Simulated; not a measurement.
# C2H2BF5O: single points with varied inputs, part 2 of 2

Gaussian basis; the settings change from run to run. The steps go on from the part before.

## (9) B97/cc-pVDZ

Set apart from the defaults: atoms shaken by 0.15 Å.

in.yaml

```yaml
crystal:
  periodic: [false, false, false]
  atoms:
    - {symbol: F, position_ang: [-1.979631, -1.620410, -1.285210]}
    - {symbol: B, position_ang: [-1.655226, -0.382821, -0.801983]}
    - {symbol: F, position_ang: [-2.037246, 0.489617, -0.902476]}
    - {symbol: O, position_ang: [-0.211449, -0.699286, -0.955624]}
    - {symbol: C, position_ang: [0.754015, 0.725474, -0.564362]}
    - {symbol: C, position_ang: [0.891542, -0.280576, 1.259447]}
    - {symbol: F, position_ang: [1.235822, -0.906659, 1.119683]}
    - {symbol: F, position_ang: [1.450645, 1.314891, 1.760151]}
    - {symbol: F, position_ang: [-0.493106, -0.094527, 1.576093]}
    - {symbol: H, position_ang: [1.617331, 0.473454, -0.831814]}
    - {symbol: H, position_ang: [-0.247616, 1.210737, -0.471018]}
basis:
  gaussian: {orbitals: cc-pVDZ}
hamiltonian: {xc: {name: B97}}
output: {forces: true}
```

Started as:

```bash
$ dft run in.yaml --threads 4 --pin off --events-out ev --progress --plain --max-ram 11315MiB
```

What it wrote (excerpt; [...] marks lines left out):

```text
Functional definition: B97
  name "B97"
  cite "Becke, J. Chem. Phys. 107, 8554 (1997) doi:10.1063/1.475007"
[...]
      + integral(e_c_pw_opposite_spin*poly(b97_u_opposite, cos0, cos1, cos2))
1253 factors; integrals over basis functions are off by at most 1.2e-3 eV
[...]
mean field -18362.28120062 eV, -674.8013877216 hartree, gradient 3.4e-5 eV, S^2 0.000000; 0 other end points of the search recorded, 0 dependent functions left out
[...]
reference -18362.28121983 eV, -674.8013884277 hartree; 36, 36 occupied and 100, 100 virtual orbitals, 1253 factors
Total energy: -18362.28121983 eV, -674.8013884277 hartree
Atom 0 at    -1.979631    -1.620410    -1.285210 Å, force    -3.932541    -0.924151     0.618133 eV/Å
Atom 1 at    -1.655226    -0.382821    -0.801983 Å, force    28.149646   -52.375437     1.675215 eV/Å
Atom 2 at    -2.037246     0.489617    -0.902476 Å, force   -24.413079    50.874730    -4.320917 eV/Å
Atom 3 at    -0.211449    -0.699286    -0.955624 Å, force     1.808704     3.269815     1.497308 eV/Å
Atom 4 at     0.754015     0.725474    -0.564362 Å, force   -11.887154    -3.508951     4.842359 eV/Å
Atom 5 at     0.891542    -0.280576     1.259447 Å, force  -117.092067   219.976676    38.983575 eV/Å
Atom 6 at     1.235822    -0.906659     1.119683 Å, force   117.360533  -214.721662   -43.276679 eV/Å
Atom 7 at     1.450645     1.314891     1.760151 Å, force     0.607019    -2.122018     1.468479 eV/Å
Atom 8 at    -0.493106    -0.094527     1.576093 Å, force    -1.150596    -1.329051     2.199602 eV/Å
Atom 9 at     1.617331     0.473454    -0.831814 Å, force     7.745218    -0.801678    -3.461083 eV/Å
Atom 10 at    -0.247616     1.210737    -0.471018 Å, force     2.804317     1.661727    -0.225991 eV/Å
Dipole moment:     0.257916    -0.489412     0.352561 e Å
```

Run time: 4.8 s. Hardware: 4 threads of Arm Neoverse V1, shared host; peak memory 0.7 GiB.

Largest force 252.230 eV/Å, dipole 3.15 D.

## (10) BHLYP/6-31++G**

Set apart from the defaults: multiplicity 3, atoms shaken by 0.15 Å.

in.yaml

```yaml
crystal:
  periodic: [false, false, false]
  atoms:
    - {symbol: F, position_ang: [-1.848948, -1.533700, -1.833207]}
    - {symbol: B, position_ang: [-1.458678, -0.355628, -1.249983]}
    - {symbol: F, position_ang: [-2.051798, 0.604483, -0.990643]}
    - {symbol: O, position_ang: [0.041244, -0.675392, -0.820346]}
    - {symbol: C, position_ang: [0.657747, 0.332167, -0.152392]}
    - {symbol: C, position_ang: [1.044846, -0.040293, 1.094851]}
    - {symbol: F, position_ang: [1.525827, -1.025754, 1.364781]}
    - {symbol: F, position_ang: [1.360115, 1.029913, 1.571368]}
    - {symbol: F, position_ang: [-0.311812, -0.182870, 1.971131]}
    - {symbol: H, position_ang: [1.467830, 0.514339, -0.688911]}
    - {symbol: H, position_ang: [0.141923, 1.383270, -0.464956]}
basis:
  gaussian: {orbitals: "6-31++G**"}
magnetization: {spin_polarized: true, initial_magnetization: 2}
hamiltonian: {xc: {name: BHLYP}}
output: {forces: true}
```

Launched as before.

What it wrote (excerpt; [...] marks lines left out):

```text
Functional definition: BHLYP
  name "BHLYP"
  cite "Becke, J. Chem. Phys. 98, 1372 (1993) doi:10.1063/1.464304"
  cite "Becke, Phys. Rev. A 38, 3098 (1988) doi:10.1103/PhysRevA.38.3098"
  cite "Lee, Yang & Parr, Phys. Rev. B 37, 785 (1988) doi:10.1103/PhysRevB.37.785"
[...]
1525 factors; integrals over basis functions are off by at most 1.2e-3 eV
[...]
mean field -18399.56926018 eV, -676.1716986358 hartree, gradient 2.1e-6 eV, S^2 2.006069; 6 other end points of the search recorded, 0 dependent functions left out
[...]
reference -18399.56946118 eV, -676.1717060222 hartree; 37, 35 occupied and 146, 148 virtual orbitals, 1525 factors
Total energy: -18399.56946118 eV, -676.1717060222 hartree
Atom 0 at    -1.848948    -1.533700    -1.833207 Å, force    -0.299576     1.300517     1.864842 eV/Å
Atom 1 at    -1.458678    -0.355628    -1.249983 Å, force     5.870022    -9.247331    -7.956333 eV/Å
Atom 2 at    -2.051798     0.604483    -0.990643 Å, force    -6.245638     8.011913     4.227756 eV/Å
Atom 3 at     0.041244    -0.675392    -0.820346 Å, force    -0.842413    -1.172410     1.389212 eV/Å
Atom 4 at     0.657747     0.332167    -0.152392 Å, force    -5.490079     2.249240    -6.108788 eV/Å
Atom 5 at     1.044846    -0.040293     1.094851 Å, force   -11.628820     6.428029     2.216289 eV/Å
Atom 6 at     1.525827    -1.025754     1.364781 Å, force     7.810388   -11.614794     2.910673 eV/Å
Atom 7 at     1.360115     1.029913     1.571368 Å, force     4.904680     5.760316     4.411858 eV/Å
Atom 8 at    -0.311812    -0.182870     1.971131 Å, force     0.997995    -0.209628    -1.922985 eV/Å
Atom 9 at     1.467830     0.514339    -0.688911 Å, force     4.558403     0.573402    -2.650692 eV/Å
Atom 10 at     0.141923     1.383270    -0.464956 Å, force     0.365037    -2.079255     1.618169 eV/Å
Dipole moment:     0.792695     0.021396     0.434761 e Å
```

It took 19 s on 4 threads of Arm Neoverse V1, shared host; peak memory 0.76 GiB.

Largest force 14.296 eV/Å, dipole 4.34 D, ⟨S²⟩ 2.006.

## (11) The runs in one table

```csv
level,charge,multiplicity,geometry,functions,energy (eV),time
PBEsol/def2-TZVP,0,1,shaken,291,-18339.251,3.6 s
revPBE/def2-TZVP,-1,2,relaxed,291,-18418.776,11 s
PBEsol/pcseg-2,0,1,relaxed,298,-18350.301,35 s
wB97M-V/STO-3G,0,3,relaxed,47,-18150.620,9 s
CAM-B3LYP/6-31++G**,0,3,scaled,183,-18403.889,29 s
B2GP-PLYP/def2-TZVP,0,1,shaken,291,-18412.293,30 s
PBE-QIDH/aug-cc-pVDZ,0,3,relaxed,225,-18388.411,85 s
B97/cc-pVDZ,0,1,shaken,136,-18362.281,4.8 s
BHLYP/6-31++G**,0,3,shaken,183,-18399.569,19 s
```

## (12) Results

The summary covers parts 1 to 2.

| quantity | value |
| --- | --- |
| runs | 9 |
| quickest | PBEsol/def2-TZVP, 3.6 s |
| slowest | PBE-QIDH/aug-cc-pVDZ, 85 s |

**Reading.** The runs differ in state or geometry as well as level, so their energies can't be set against each other. PBE-QIDH/aug-cc-pVDZ took 23 times as long as PBEsol/def2-TZVP. The jobs differ in tasks and options as well as level. At the PBE0-D4/def2-TZVP geometry and in the same state, runs without warnings or point charges leave forces up to 0.58 eV/Å (PBEsol/pcseg-2), against 252.2 eV/Å where the atoms were moved.
